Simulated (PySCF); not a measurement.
**CH5BClNSi (SMILES Cl[SiH2]B1CN1) at SVWN5/def2-SVP**

Aim: the vertical ionisation energy of CH5BClNSi at SVWN5/def2-SVP, from 2 runs. 

The results are computed with PySCF 2.14.0.

**1. The molecule**

CH5BClNSi: 10 atoms, total charge 0, spin state singlet. SMILES: `Cl[SiH2]B1CN1`. The coordinates come from a PBE0-D4/def2-TZVP relaxation. This is one conformer, not always the lowest.

Bond lengths: Cl1–Si2 2.066 Å, Si2–B3 1.984 Å, B3–C4 1.572 Å, B3–N5 1.343 Å, C4–N5 1.458 Å, Si2–H6 1.485 Å, Si2–H7 1.484 Å, C4–H8 1.089 Å, C4–H9 1.089 Å, N5–H10 1.003 Å. Some angles: Cl1–Si2–B3 108.7°, Si2–B3–C4 154.0°, Si2–B3–N5 146.6°, C4–B3–N5 59.4°, B3–C4–N5 52.5°, B3–N5–C4 68.1°, Cl1–Si2–H6 107.7°, Cl1–Si2–H7 107.1°, B3–Si2–H6 110.8°, B3–Si2–H7 113.6°.

**2. A single-point energy at SVWN5/def2-SVP**

Input file calc.py:

```python
# Cl[SiH2]B1CN1
from pyscf import gto, dft

mol = gto.Mole()
mol.atom = [
    ('Cl', (-2.381800, 1.619200, -1.070000)),
    ('Si', (-0.539200, 1.706100, -0.140500)),
    ('B', (0.179300, -0.136900, 0.017800)),
    ('C', (0.082800, -1.664900, 0.373000)),
    ('N', (1.240900, -0.943600, -0.141600)),
    ('H', (-0.738000, 2.312500, 1.200700)),
    ('H', (0.316200, 2.609800, -0.950000)),
    ('H', (-0.399000, -2.366300, -0.305900)),
    ('H', (0.136600, -2.009000, 1.404500)),
    ('H', (2.185400, -1.177900, -0.384900)),
]
mol.verbose = 3
mol.basis = 'def2-svp'
mol.max_memory = 1860
mol.spin = 0
mol.build()

myscf = dft.RKS(mol, xc='svwn')
myscf.conv_tol = 1e-10
myscf.grids.level = 7
myscf.kernel()
if not myscf.converged:
    myscf = myscf.newton().run(myscf.mo_coeff, myscf.mo_occ)

e_tot = myscf.e_tot
print('E(%s) = %.9f' % ('SVWN5', e_tot))
```

Started as:

```
OMP_NUM_THREADS=1 python calc.py
```

What it wrote:

```text
converged SCF energy = -866.355054169018
E(SVWN5) = -866.355054169
```

Run time: 33 s. Hardware: 1 thread of Arm Neoverse V2, shared host; peak memory 0.4 GiB.

**3. The doublet cation at the same level**

Input file job.py:

```python
from pyscf import gto, dft

molecule = gto.M(
    atom='''
Cl      -2.381800       1.619200      -1.070000
Si      -0.539200       1.706100      -0.140500
B        0.179300      -0.136900       0.017800
C        0.082800      -1.664900       0.373000
N        1.240900      -0.943600      -0.141600
H       -0.738000       2.312500       1.200700
H        0.316200       2.609800      -0.950000
H       -0.399000      -2.366300      -0.305900
H        0.136600      -2.009000       1.404500
H        2.185400      -1.177900      -0.384900
''',
    charge=1,
    spin=1,
    verbose=4,
    max_memory=1860,
    basis='def2-svp',
)

mf = dft.UKS(molecule, xc='svwn')
mf.conv_tol = 1e-10
mf.grids.level = 7
mf.kernel()
if not mf.converged:
    mf = mf.newton().run(mf.mo_coeff, mf.mo_occ)

energy = mf.e_tot
print('Final energy', energy)
```

Started as:

```
OMP_NUM_THREADS=1 python job.py
```

What it wrote:

```text
PySCF version 2.14.0

[INPUT] num. atoms = 10
[INPUT] num. electrons = 53
[INPUT] charge = 1
[INPUT] spin (= nelec alpha-beta = 2S) = 1
[INPUT] symmetry False subgroup None
[INPUT] Mole.unit = angstrom
[INPUT] Symbol           X                Y                Z      unit          X                Y                Z       unit  Magmom
[INPUT]  1 Cl    -2.381800000000   1.619200000000  -1.070000000000 AA   -4.500949683489   3.059844540896  -2.022006953285 Bohr   0.0
[INPUT]  2 Si    -0.539200000000   1.706100000000  -0.140500000000 AA   -1.018940326365   3.224061741120  -0.265506520501 Bohr   0.0
[INPUT]  3 B      0.179300000000  -0.136900000000   0.017800000000 AA    0.338827894135  -0.258703506453   0.033637125017 Bohr   0.0
[INPUT]  4 C      0.082800000000  -1.664900000000   0.373000000000 AA    0.156469323114  -3.146205024788   0.704867844463 Bohr   0.0
[INPUT]  5 N      1.240900000000  -0.943600000000  -0.141600000000 AA    2.344961147973  -1.783145571140  -0.267585219238 Bohr   0.0
[INPUT]  6 H     -0.738000000000   2.312500000000   1.200700000000 AA   -1.394617879929   4.369991663057   2.268994157765 Bohr   0.0
[INPUT]  7 H      0.316200000000   2.609800000000  -0.950000000000 AA    0.597531400587   4.931807239890  -1.795239818337 Bohr   0.0
[INPUT]  8 H     -0.399000000000  -2.366300000000  -0.305900000000 AA   -0.754000723701  -4.471658928558  -0.578067221504 Bohr   0.0
[INPUT]  9 H      0.136600000000  -2.009000000000   1.404500000000 AA    0.258136588616  -3.796459784251   2.654120341952 Bohr   0.0
[INPUT] 10 H      2.185400000000  -1.177900000000  -0.384900000000 AA    4.129807472624  -2.225908402125  -0.727355585345 Bohr   0.0

nuclear repulsion = 239.455018815607
number of shells = 49
number of NR pGTOs = 179
number of NR cGTOs = 103
basis = def2-svp
ecp = {}

[... 70 lines left out ...]
[... the frontier-level lines of each cycle are left out ...]
[... 8 lines left out ...]
[... 19 lines left out ...]
[... 8 lines left out ...]
[... 11 lines left out ...]
[... 8 lines left out ...]
[... 11 lines left out ...]
[... 8 lines left out ...]
[... 11 lines left out ...]
[... 8 lines left out ...]
[... 11 lines left out ...]
[... 8 lines left out ...]
[... 11 lines left out ...]
[... 8 lines left out ...]
[... 1 line left out ...]
cycle= 30 E= -866.004810605306  delta_E= -1.59e-11  |g|= 2.78e-06  |ddm|= 7.96e-06



Extra cycle  E= -866.004810569536  delta_E= 3.58e-08  |g|= 0.0002  |ddm|= 0.000991
SCF not converged.
SCF energy = -866.004810569536 after 50 cycles  <S^2> = 0.75129407  2S+1 = 2.0012937

******** <class 'pyscf.soscf.newton_ah.SecondOrderUKS'> ********
method = SecondOrderUKS
initial guess = minao
damping factor = 0
level_shift factor = 0
DIIS = <class 'pyscf.scf.diis.CDIIS'>
diis_start_cycle = 1
diis_space = 8
diis_damp = 0
SCF conv_tol = 1e-10
SCF conv_tol_grad = None
SCF max_cycles = 50
direct_scf = True
direct_scf_tol = 1e-13
number electrons alpha = 27  beta = 26
XC library pyscf.dft.libxc version 7.0.0
    S. Lehtola, C. Steigemann, M. J.T. Oliveira, and M. A.L. Marques.,  SoftwareX 7, 1–5 (2018)
XC functionals = svwn
    P. A. M. Dirac.,  Math. Proc. Cambridge Philos. Soc. 26, 376 (1930)
    F. Bloch.,  Z. Phys. 57, 545 (1929)
    S. H. Vosko, L. Wilk, and M. Nusair.,  Can. J. Phys. 58, 1200 (1980)
radial grids:
    Treutler-Ahlrichs [JCP 102, 346 (1995); DOI:10.1063/1.469408] (M4) radial grids

becke partition: Becke, JCP 88, 2547 (1988); DOI:10.1063/1.454033
pruning grids: <function nwchem_prune>
grids dens level: 7
symmetrized grids: False
atomic radii adjust function: <function treutler_atomic_radii_adjust>
small_rho_cutoff = 0
******** <class 'pyscf.dft.uks.UKS'> Newton solver flags ********
SCF tol = 1e-10
conv_tol_grad = None
max. SCF cycles = 50
direct_scf = True
direct_scf_tol = 1e-13
max_cycle_inner = 12
max_stepsize = 0.05
ah_start_tol = 1e+09
ah_level_shift = 0
ah_conv_tol = 1e-12
ah_lindep = 1e-14
ah_start_cycle = 1
ah_max_cycle = 40
ah_grad_trust_region = 2.5
kf_interval = 4
kf_trust_region = 5
canonicalization = True
Set conv_tol_grad to 1e-05



Initial guess E= -866.004810569536  |g|= 0.000200415
macro= 0  E= -866.00481060532  delta_E= -3.57838e-08  |g|= 0.000200415  1 KF 4 JK
macro= 1  E= -866.00481060532  delta_E= 2.27374e-13  |g|= 1.49744e-06  1 KF 2 JK
Canonicalize SCF orbitals
macro X = 2  E=-866.00481060532  |g|= 1.49744e-06  total 3 KF 9 JK
converged SCF energy = -866.00481060532  <S^2> = 0.75129401  2S+1 = 2.0012936
Final energy -866.0048106053196
```

Run time: 3.1 min. Hardware: 1 thread of Arm Neoverse V2, shared host; peak memory 0.45 GiB.

**4. Outcome**

Level: SVWN5/def2-SVP.

| quantity | value |
| --- | --- |
| singlet CH5BClNSi: total energy | -866.35505 Eh |
| singlet CH5BClNSi: dipole moment | 3.04 D |
| singlet CH5BClNSi: HOMO energy | -6.65 eV |
| singlet CH5BClNSi: LUMO energy | -1.95 eV |
| singlet CH5BClNSi: HOMO–LUMO gap | 4.70 eV |
| doublet cation: total energy | -866.00481 Eh |
| doublet cation: HOMO energy (highest over α and β) | -12.41 eV |
| doublet cation: LUMO energy (lowest over α and β) | -12.40 eV |
| doublet cation: ⟨S²⟩ | 0.751 |
| vertical ionisation energy (to the doublet cation) | 9.531 eV |

The vertical ionisation energy comes to 9.53 eV (920 kJ/mol). −ε(HOMO) before ionisation, 6.65 eV, is 2.89 eV below this ionisation energy.
